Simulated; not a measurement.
# C: a γ-surface, part 2 of 4

Aim: for C, map the stacking-fault energy over a (0 0 1) plane.

DFT PBEsol, scalar-relativistic, plane waves, PAW. Earlier steps stand in the parts before.

### Step 11. Changing settings: occupations.method tetrahedron_uncorrected, width left out

The input, input.yaml:

```yaml
crystal:
  lattice:
    - [0.0, 2.4588631543, 0.0]
    - [-2.1294220588, 1.2294315772, 0.0088643343]
    - [-1.3458548083, 2.4588631543, 10.8853881515]
  atoms:
    - { symbol: C, position: [0.3888692843, 0.8888677917, 0.1666968199] }
    - { symbol: C, position: [0.2777581732, -0.2222433194, 0.8333634866] }
    - { symbol: C, position: [-0.1666862713, 0.3333122361, 0.5000301532] }
    - { symbol: C, position: [0.1666640491, -0.3333344583, 0.5000031801] }
    - { symbol: C, position: [0.7222196046, 0.2222210972, 0.1666698468] }
    - { symbol: C, position: [-0.3888915065, 0.1111099861, 0.8333365134] }
basis:
  ecutwfc: 420
kpoints:
  mp_grid: { grid: [12, 12, 3] }
hamiltonian:
  xc: pbesol
scf:
  occupations: { method: tetrahedron_uncorrected }
output:
  forces: true
  eigenvalues: true
  stress: true
```

Command:

```
$ dft run input.yaml --threads 2 --pin off --max-ram 5120MiB --backend cpu --events-out ev --progress --plain --runs-dir out
```

Standard output, shortened:

```text
Warning: crystal.symmetry: narrowed to the stabiliser of the k-point mesh — unitary ops 4 → 2; excluded 2 operations that carry a point of the 12×12×3 mesh (shift [0, 0, 0]) off the mesh (the run samples exactly the mesh kpoints.mp_grid names, as under crystal.symmetry.detect: false, and [...]
Warning: RAYON_NUM_THREADS=2 ignored (pool sized by the plan → 2); use --threads N
[...]
Pseudopotentials: kind: paw
Pseudopotential: C, paw, valence charge 4, recommended cutoff 420 eV (normal), C.paw
Functional definition: PBEsol
[...]
Crystal: 6 atoms, lattice volume = 56.966 Å³
[...]
  atom   4  C      0.00033375     0.00000564    -0.00861199
  atom   5  C     -0.00012867     0.00000319     0.00426794
  atom   6  C     -0.00112455     0.00000592    -0.00029995
[...]
--- Stress (GPa, compression-positive) ---
        0.065460      -0.000131       0.007034
       -0.000131       0.086617      -0.000005
        0.007035      -0.000005      -0.087222
  P = ⅓ Tr σ = 0.0216 GPa (0.216 kbar)
--- Band table (eV; the first three rows and the last of 218) ---
  k-point 0: bands = ["-13.4912", "-13.3695", "-13.3691", "-1.9111", "-1.9109", "-0.8782", "3.1363", "3.1366", "3.1370", "3.1371", "3.1423", "3.1424", "9.6433", "13.0242", "13.0245", "14.4895", "14.4898", "14.4899"]
[...]
```

Wall time 6.4 s (2 threads of AMD EPYC 7R43 (Zen 3), shared host); peak memory 0.49 GiB.

```tsv
run	ending	energy change	pressure (GPa)	gap (eV)	force (eV/Å)	cycles	time
step 10	converged	0	0.0	0.00	0.01	7	7.3 s
variant	converged	+0.1 meV/atom (σ→0)	0.0	0.00	0.01	6	6.4 s
```

Changing the smearing leaves the energy as it was (+0.1 meV/atom). Cost: 6 SCF cycles against 7.

### Step 12. At p = 0.000, q = 0.167

The input, input.yaml:

```yaml
crystal:
  lattice:
    - [0.0, 2.4588631543, 0.0]
    - [-2.1294220588, 1.2294315772, 0.0088643343]
    - [-0.281143779, 0.2049052629, 10.8809559843]
  atoms:
    - { symbol: C, position: [0.5000004975, 0.9722162016, 0.1666968199] }
    - { symbol: C, position: [0.8333338309, 0.1944384238, 0.8333634866] }
    - { symbol: C, position: [0.1666671642, 0.5833273127, 0.5000301532] }
    - { symbol: C, position: [0.4999995025, -0.0833328683, 0.5000031801] }
    - { symbol: C, position: [0.8333328358, 0.3055560206, 0.1666698468] }
    - { symbol: C, position: [0.1666661691, 0.5277782428, 0.8333365134] }
basis:
  ecutwfc: 420
kpoints:
  mp_grid: { grid: [12, 12, 3] }
hamiltonian:
  xc: pbesol
scf:
  occupations: { method: gaussian, width: 0.05 }
output:
  forces: true
  stress: true
  eigenvalues: true
```

Command:

```
$ dft run input.yaml --threads 2 --pin off --max-ram 5120MiB --backend cpu --events-out ev --progress --plain --runs-dir out
```

Standard output, shortened:

```text
Warning: RAYON_NUM_THREADS=2 ignored (pool sized by the plan → 2); use --threads N
[...]
Pseudopotentials: kind: paw
Pseudopotential: C, paw, valence charge 4, recommended cutoff 420 eV (normal), C.paw
Functional definition: PBEsol
[...]
Crystal: 6 atoms, lattice volume = 56.966 Å³
Basis set: ecut = 420 eV, 1077 PW (Γ), exchange–correlation on 36×36×150 points (8 copies of the dense FFT grid, shifted against one another)
[...]
  atom   6  C     -0.00112578     0.00213727    -0.01002713
[...]
--- Stress (GPa, compression-positive) ---
        0.050293      -0.010905       0.050629
       -0.010905       0.098315      -0.060925
        0.050629      -0.060925      -0.113782
  P = ⅓ Tr σ = 0.0116 GPa (0.116 kbar)
--- Band table (eV; the first three rows and the last of 218) ---
  k-point 0: bands = ["-13.4914", "-13.3695", "-13.3694", "-1.9118", "-1.9111", "-0.8782", "3.1355", "3.1355", "3.1370", "3.1385", "3.1407", "3.1430", "9.6436", "13.0242", "13.0243", "14.4853", "14.4874", "14.4916"]
[...]
```

Run time: 4 s. Hardware: 2 threads of AMD EPYC 7R43 (Zen 3), shared host; peak memory 0.49 GiB.

### Step 13. Variant: n_extra_bands 16, accuracy high, ecutwfc left out

input.yaml: that of step 12 with these lines changed.

```diff
@@ -12,4 +12,2 @@
     - { symbol: C, position: [0.1666661691, 0.5277782428, 0.8333365134] }
-basis:
-  ecutwfc: 420
 kpoints:
@@ -20,5 +18,7 @@
   occupations: { method: gaussian, width: 0.05 }
+  n_extra_bands: 16
 output:
   forces: true
+  eigenvalues: true
   stress: true
-  eigenvalues: true
+accuracy: high
```

Command:

```
$ dft run input.yaml --threads 2 --pin off --max-ram 5120MiB --backend cpu --events-out ev --progress --plain --runs-dir out
```

Standard output, shortened:

```text
Warning: RAYON_NUM_THREADS=2 ignored (pool sized by the plan → 2); use --threads N
scf.n_extra_bands = 16 over 12 filled bands (N_el = 24.0): the run solves 28 bands
[...]
Pseudopotentials: kind: paw
Pseudopotential: C, paw, valence charge 4, recommended cutoff 420 eV (normal), C.paw
Functional definition: PBEsol
[...]
Crystal: 6 atoms, lattice volume = 56.966 Å³
[...]
  atom   3  C     -0.00112690     0.00063079     0.00971271
  atom   4  C      0.00112690    -0.00063079    -0.00971271
  atom   5  C      0.00239004    -0.00234614    -0.00673288
  atom   6  C     -0.00111269     0.00212817    -0.00998616
[...]
--- Stress (GPa, compression-positive) ---
        0.050740      -0.010858       0.050629
       -0.010858       0.098615      -0.060926
        0.050629      -0.060926      -0.113703
  P = ⅓ Tr σ = 0.0119 GPa (0.119 kbar)
--- Band table (eV; the first three rows and the last of 218) ---
[... band rows left out ...]
[...]
```

Run time: 6.5 s. Hardware: 2 threads of AMD EPYC 7R43 (Zen 3), shared host; peak memory 0.57 GiB.

```tsv
run	ending	energy change	pressure (GPa)	gap (eV)	force (eV/Å)	cycles	time
step 12	converged	0	0.0	0.29	0.01	7	4 s
variant	converged	0.0 meV/atom	0.0	0.29	0.01	9	6.5 s
```

The changed input (band count and accuracy level) leaves the energy the same to the digits printed. Cost: 9 SCF cycles against 7, 6.5 s against 4 s.

### Step 14. p = 0.000, q = 0.500

The input, input.yaml:

```yaml
crystal:
  lattice:
    - [0.0, 2.4588631543, 0.0]
    - [-2.1294220588, 1.2294315772, 0.0088643343]
    - [-0.9909511319, 0.6147157886, 10.8839107624]
  atoms:
    - { symbol: C, position: [0.5000004975, 0.916650595, 0.1666968199] }
    - { symbol: C, position: [0.8333338309, -0.083349405, 0.8333634866] }
    - { symbol: C, position: [0.1666671642, 0.416650595, 0.5000301532] }
    - { symbol: C, position: [0.4999995025, -0.250000595, 0.5000031801] }
    - { symbol: C, position: [0.8333328358, 0.249999405, 0.1666698468] }
    - { symbol: C, position: [0.1666661691, 0.249999405, 0.8333365134] }
basis:
  ecutwfc: 420
kpoints:
  mp_grid: { grid: [12, 12, 3] }
hamiltonian:
  xc: pbesol
scf:
  occupations: { method: gaussian, width: 0.05 }
output:
  forces: true
  stress: true
  eigenvalues: true
```

Command:

```
$ dft run input.yaml --threads 2 --pin off --max-ram 5120MiB --backend cpu --events-out ev --progress --plain --runs-dir out
```

Standard output, shortened:

```text
[...]
SCF converged after 6 iterations
Free energy (F): -1480.132538 eV
[...]
E sigma→0 (E₀):  -1480.132361 eV
Entropy (-TS):   -0.000355 eV (-0.059 meV/atom)
Fermi energy:    6.125589 eV
[...]
--- Forces (eV/Å), atoms counted from 1 ---
  atom   1  C     -0.00239291    -0.00403603     0.00802651
  atom   2  C      0.00107468     0.00270134    -0.00540670
  atom   3  C      0.00130803     0.00281576     0.00763091
[...]
--- Stress (GPa, compression-positive) ---
        0.035780       0.019549      -0.053345
        0.019549       0.059450      -0.097610
       -0.053345      -0.097610       0.031870
  P = ⅓ Tr σ = 0.0424 GPa (0.424 kbar)
--- Band table (eV; the first three rows and the last of 218) ---
  k-point 0: bands = ["-13.4901", "-13.3683", "-13.3679", "-1.9116", "-1.9095", "-0.8767", "3.1359", "3.1377", "3.1392", "3.1415", "3.1420", "3.1430", "9.6453", "13.0264", "13.0272", "14.4842", "14.4895", "14.4947"]
[...]
```

Run time: 6.9 s. Hardware: 2 threads of AMD EPYC 7R43 (Zen 3), shared host; peak memory 0.5 GiB.

### Step 15. A run with other settings

input.yaml: that of step 14 with these lines changed.

```diff
@@ -6,3 +6,3 @@
   atoms:
-    - { symbol: C, position: [0.5000004975, 0.916650595, 0.1666968199] }
+    - { symbol: Cx, position: [0.5000004975, 0.916650595, 0.1666968199] }
     - { symbol: C, position: [0.8333338309, -0.083349405, 0.8333634866] }
@@ -20,5 +20,6 @@
   occupations: { method: gaussian, width: 0.05 }
+  max_iter: 60
 output:
   forces: true
+  eigenvalues: true
   stress: true
-  eigenvalues: true
```

Command:

```
$ dft run input.yaml --threads 2 --pin off --max-ram 5120MiB --backend cpu --events-out ev --progress --plain --runs-dir out
```

Standard output:

```text
Error: YAML parse error: error: line 7 column 17: `Cx` is not an element symbol (H … Og, case-exact)
 --> <input>:7:17
  |
5 |     - [-0.9909511319, 0.6147157886, 10.8839107624]
6 |   atoms:
7 |     - { symbol: Cx, position: [0.5000004975, 0.916650595, 0.1666968199] }
  |                 ^ `Cx` is not an element symbol (H … Og, case-exact)
8 |     - { symbol: C, position: [0.8333338309, -0.083349405, 0.8333634866] }
9 |     - { symbol: C, position: [0.1666671642, 0.416650595, 0.5000301532] }
  |
```

It took 0.07 s on 2 threads of AMD EPYC 7R43 (Zen 3), shared host; peak memory 0.026 GiB.

### Step 16. Why it ended so

The run ended at the input check. It says: «line 7 column 17: `Cx` is not an element symbol (H … Og, case-exact)»

The element symbol can't be resolved, so no basis or potential can be found for that atom.

The cure: mend the symbol.

### Step 17. Point p = 0.000, q = 0.833

The input, input.yaml:

```yaml
crystal:
  lattice:
    - [0.0, 2.4588631543, 0.0]
    - [-2.1294220588, 1.2294315772, 0.0088643343]
    - [-1.7007584848, 1.0245263143, 10.8868655405]
  atoms:
    - { symbol: C, position: [0.5000004975, 0.8610849884, 0.1666968199] }
    - { symbol: C, position: [0.8333338309, -0.3611372339, 0.8333634866] }
    - { symbol: C, position: [0.1666671642, 0.2499738772, 0.5000301532] }
    - { symbol: C, position: [0.4999995025, -0.4166683217, 0.5000031801] }
    - { symbol: C, position: [0.8333328358, 0.1944427894, 0.1666698468] }
    - { symbol: C, position: [0.1666661691, -0.0277794328, 0.8333365134] }
basis:
  ecutwfc: 420
kpoints:
  mp_grid: { grid: [12, 12, 3] }
hamiltonian:
  xc: pbesol
scf:
  occupations: { method: gaussian, width: 0.05 }
output:
  forces: true
  stress: true
  eigenvalues: true
```

Command:

```
$ dft run input.yaml --threads 2 --pin off --max-ram 5120MiB --backend cpu --events-out ev --progress --plain --runs-dir out
```

Standard output, shortened:

```text
Warning: RAYON_NUM_THREADS=2 ignored (pool sized by the plan → 2); use --threads N
[...]
Pseudopotentials: kind: paw
Pseudopotential: C, paw, valence charge 4, recommended cutoff 420 eV (normal), C.paw
Functional definition: PBEsol
[...]
Crystal: 6 atoms, lattice volume = 56.966 Å³
Basis set: ecut = 420 eV, 1075 PW (Γ), exchange–correlation on 36×36×150 points (8 copies of the dense FFT grid, shifted against one another)
[...]
  atom   6  C      0.00264668     0.00006880    -0.01009415
[...]
--- Stress (GPa, compression-positive) ---
        0.096969       0.017813      -0.089533
        0.017813       0.050316       0.017231
       -0.089532       0.017230      -0.109676
  P = ⅓ Tr σ = 0.0125 GPa (0.125 kbar)
--- Band table (eV; the first three rows and the last of 218) ---
  k-point 0: bands = ["-13.4913", "-13.3695", "-13.3694", "-1.9117", "-1.9111", "-0.8781", "3.1355", "3.1357", "3.1369", "3.1389", "3.1408", "3.1430", "9.6436", "13.0243", "13.0243", "14.4856", "14.4875", "14.4915"]
[...]
```

Wall time 7.1 s (2 threads of AMD EPYC 7R43 (Zen 3), shared host); peak memory 0.49 GiB.

### Step 18. Changing settings: ecutwfc 22.0 Ry

input.yaml: that of step 17 with these lines changed.

```diff
@@ -13,3 +13,3 @@
 basis:
-  ecutwfc: 420
+  ecutwfc: "22.0 Ry"
 kpoints:
@@ -22,3 +22,3 @@
   forces: true
+  eigenvalues: true
   stress: true
-  eigenvalues: true
```

Command:

```
$ dft run input.yaml --threads 2 --pin off --max-ram 5120MiB --backend cpu --events-out ev --progress --plain --runs-dir out
```

Standard output, shortened:

```text
Warning: basis.ecutwfc = 299.325248705868 eV is below the records' recommended 420 eV, and the density's cutoff is lower with it unless basis.ecutrho_ratio is high enough to keep the records' density cutoff: compare with a run at a higher cutoff
Warning: RAYON_NUM_THREADS=2 ignored (pool sized by the plan → 2); use --threads N
[...]
Pseudopotentials: kind: paw
Pseudopotential: C, paw, valence charge 4, recommended cutoff 420 eV (normal), C.paw
Functional definition: PBEsol
[...]
Crystal: 6 atoms, lattice volume = 56.966 Å³
[...]
  atom   4  C     -0.00022973     0.00075609    -0.00604576
  atom   5  C     -0.00190090     0.00120292    -0.00440425
  atom   6  C      0.00439103     0.00039584    -0.00824433
[...]
--- Stress (GPa, compression-positive) ---
        3.039109       0.013979      -0.110338
        0.013979       2.978329       0.020526
       -0.110337       0.020526      -0.179280
  P = ⅓ Tr σ = 1.9461 GPa (19.461 kbar)
--- Band table (eV; the first three rows and the last of 218) ---
  k-point 0: bands = ["-13.5235", "-13.4021", "-13.4019", "-1.8965", "-1.8958", "-0.8794", "3.1314", "3.1367", "3.1409", "3.1443", "3.1576", "3.1577", "9.6431", "13.0452", "13.0453", "14.5730", "14.5738", "14.5841"]
[...]
```

Run time: 3.4 s. Hardware: 2 threads of AMD EPYC 7R43 (Zen 3), shared host; peak memory 0.42 GiB.

```tsv
run	ending	energy change	pressure (GPa)	gap (eV)	force (eV/Å)	cycles	time
step 17	converged	0	0.0	0.28	0.01	7	7.1 s
variant	converged	+125.8 meV/atom	1.9	0.28	0.01	7	3.4 s
```

Changing the cutoff moves the energy by +125.8 meV/atom, and the pressure goes from 0.0 to 1.9 GPa. The lower cutoff gives the higher energy: the smaller basis describes the state less well. The log warns that the cutoff is under what these potentials recommend, so the shift is basis error. Cost: 3.4 s against 7.1 s. The variant is not converged in its settings.

### Step 19. At p = 0.167, q = 0.000

The input, input.yaml:

```yaml
crystal:
  lattice:
    - [0.0, 2.4588631543, 0.0]
    - [-2.1294220588, 1.2294315772, 0.0088643343]
    - [0.0737598975, 0.4098105257, 10.8794785953]
  atoms:
    - { symbol: C, position: [0.4722176942, 0.9999990049, 0.1666968199] }
    - { symbol: C, position: [0.6944399164, 0.3333323383, 0.8333634866] }
    - { symbol: C, position: [0.0833288053, 0.6666656716, 0.5000301532] }
    - { symbol: C, position: [0.4166656391, 9.951e-07, 0.5000031801] }
    - { symbol: C, position: [0.805554528, 0.3333343284, 0.1666698468] }
    - { symbol: C, position: [0.0277767502, 0.6666676617, 0.8333365134] }
basis:
  ecutwfc: 420
kpoints:
  mp_grid: { grid: [12, 12, 3] }
hamiltonian:
  xc: pbesol
scf:
  occupations: { method: gaussian, width: 0.05 }
output:
  forces: true
  stress: true
  eigenvalues: true
```

Command:

```
$ dft run input.yaml --threads 2 --pin off --max-ram 5120MiB --backend cpu --events-out ev --progress --plain --runs-dir out
```

Standard output, shortened:

```text
[...]
SCF converged after 7 iterations
Free energy (F): -1480.137115 eV
[...]
E sigma→0 (E₀):  -1480.137115 eV
Entropy (-TS):   -0.000000 eV (-0.000 meV/atom)
Fermi energy:    6.125612 eV
[...]
--- Forces (eV/Å), atoms counted from 1 ---
  atom   1  C      0.00110316    -0.00205267     0.01001678
  atom   2  C     -0.00113378     0.00301318     0.00665116
  atom   3  C     -0.00023213     0.00116459     0.00972537
[...]
--- Stress (GPa, compression-positive) ---
        0.080478      -0.028379       0.018665
       -0.028379       0.067664      -0.077490
        0.018665      -0.077490      -0.113574
  P = ⅓ Tr σ = 0.0115 GPa (0.115 kbar)
--- Band table (eV; the first three rows and the last of 218) ---
  k-point 0: bands = ["-13.4914", "-13.3695", "-13.3694", "-1.9118", "-1.9111", "-0.8782", "3.1353", "3.1355", "3.1368", "3.1387", "3.1407", "3.1430", "9.6436", "13.0242", "13.0242", "14.4853", "14.4874", "14.4915"]
[...]
```

It took 3.9 s on 2 threads of AMD EPYC 7R43 (Zen 3), shared host; peak memory 0.5 GiB.

[end of part 2 of 4]
